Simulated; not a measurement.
# HfO2: the cost of one run

Computed with an electronic-structure code (DFT LDA, scalar-relativistic, plane waves, PAW, unless a step's input says otherwise).

1 further run of the same task is left out (set aside as unsound or not needed).

### Step 1. Starting point

The structure is tetragonal, space group I-42d (No. 122). Conventional cell: a = 4.929 Å, b = 4.929 Å, c = 7.289 Å, α = 90.00°, β = 90.00°, γ = 90.00°. Si (site symmetry -4) has 4 O at 1.61 Å as nearest neighbours. Around O (site symmetry 2) lie 2 Si at 1.61 Å.

As a file:

```xyz
6
Lattice="-2.4644 2.4644 3.6444 2.4644 -2.4644 3.6444 2.4644 2.4644 -3.6444" Properties=species:S:1:pos:R:3 pbc="T T T"
Si    0.0000    0.0000    0.0000
Si    0.0000    2.4644    1.8222
O     0.4857    1.2322    0.9111
O     1.2322    2.9502    2.7333
O    -1.2322    1.9787    2.7333
O    -0.4857    3.6967    0.9111
```

It goes back to an entry of the Materials Project, which need not be the stable form.

This cell was relaxed beforehand with the same method: volume 14.76 Å³/atom, gap on the mesh 5.76 eV.

### Step 2. Si → Hf: the starting cell

HfO2 starts from the relaxed positions of SiO2, with all lengths scaled by 1.158, a guess from tabulated radii.

### Step 3. Probe: one point at the start (HfO2)

Input file input.yaml:

```yaml
crystal:
  lattice:
    - [-2.8538283257, 2.8538283257, 4.2202229932]
    - [2.8538283257, -2.8538283257, 4.2202229932]
    - [2.8538283257, 2.8538283257, -4.2202229932]
  atoms:
    - { symbol: Hf, position: [0.0, 0.0, 0.0] }
    - { symbol: Hf, position: [0.75, 0.25, 0.5] }
    - { symbol: O, position: [0.375, 0.2235467396, 0.3485467396] }
    - { symbol: O, position: [0.9735467396, 0.625, 0.8485467396] }
    - { symbol: O, position: [0.7764532604, 0.125, 0.1514532604] }
    - { symbol: O, position: [0.875, 0.0264532604, 0.6514532604] }
basis:
  ecutwfc: 420
kpoints:
  mp_grid: { grid: [4, 4, 4] }
hamiltonian:
  xc: lda
scf:
  occupations: { method: gaussian, width: 0.1 }
output:
  forces: true
  stress: true
  eigenvalues: true
```

Started as:

```
$ dft run input.yaml --threads 1 --pin off --max-ram 2560MiB --backend cpu --events-out ev --progress --plain --runs-dir out
```

Q: Estimate wall time and peak memory on 1 thread of Arm Neoverse V2, shared host.

About 8.3 s, with a peak of 0.34 GiB.
